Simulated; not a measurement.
The system is InAg.

```
In Ag
1.0
     3.46479    0.00000    0.00000
     0.00000    3.46479    0.00000
     0.00000    0.00000    3.46479
In Ag
1 1
Direct
  0.50000 0.50000 0.50000
  0.00000 0.00000 0.00000
```

The cell comes from a database or a generator and needn't be the stable form of this composition.

| Item | Value |
| --- | --- |
| Program | unnamed code |
| Task | relaxation of cell and atoms |
| Functional | PBEsol0 |
| Potentials or basis | built-in PAW |
| Cutoff | 420 eV (not typed: the program's choice for these potentials) |
| k mesh | 4 × 4 × 4 |
| Occupations | fermi-dirac, width 0.05 eV |
| Spin | no spin polarisation |

At the start: volume 20.80 Å³/atom.

Task: Where does the relaxation end?

Result: It ends after 5 steps and the volume is 19.74 Å³/atom (-5.1 %); space group Pm-3m (No. 221, to 0.05 Å).

Step by step:
| step | energy change (eV) | largest force (eV/Å) | volume (Å³) |
| --- | --- | --- | --- |
| 1 | 0.0000 | 0.0000 | 41.59 |
| 2 | -0.0158 | 0.0000 | 38.11 |
| 3 | -0.0283 | 0.0000 | 39.62 |
| 4 | -0.0285 | 0.0000 | 39.47 |
| 5 | -0.0275 | 0.0000 | 39.47 |

Final structure:
```
In Ag
1.0
     3.40489    0.00000    0.00000
     0.00000    3.40489    0.00000
     0.00000    0.00000    3.40489
In Ag
1 1
Direct
  0.50000 0.50000 0.50000
  0.00000 0.00000 0.00000
```

Caveat: the k mesh is coarse (spacing up to 0.45 Å⁻¹), so the values aren't converged, least of all with exact exchange; the plane-wave basis is chosen anew once the cell has moved, so the energies of steps on either side of that aren't comparable; the PAW data sets come from PBE, with cores solved anew for the run's functional, which leaves a small shift of forces and pressure.

The PBEsol0 cell relaxation behind this (2 atoms in its input) needed 50 s of wall time on one NVIDIA H100 GPU, with 2 threads of AMD EPYC 7R13 (Zen 3). The host was shared, and the program was a development build.
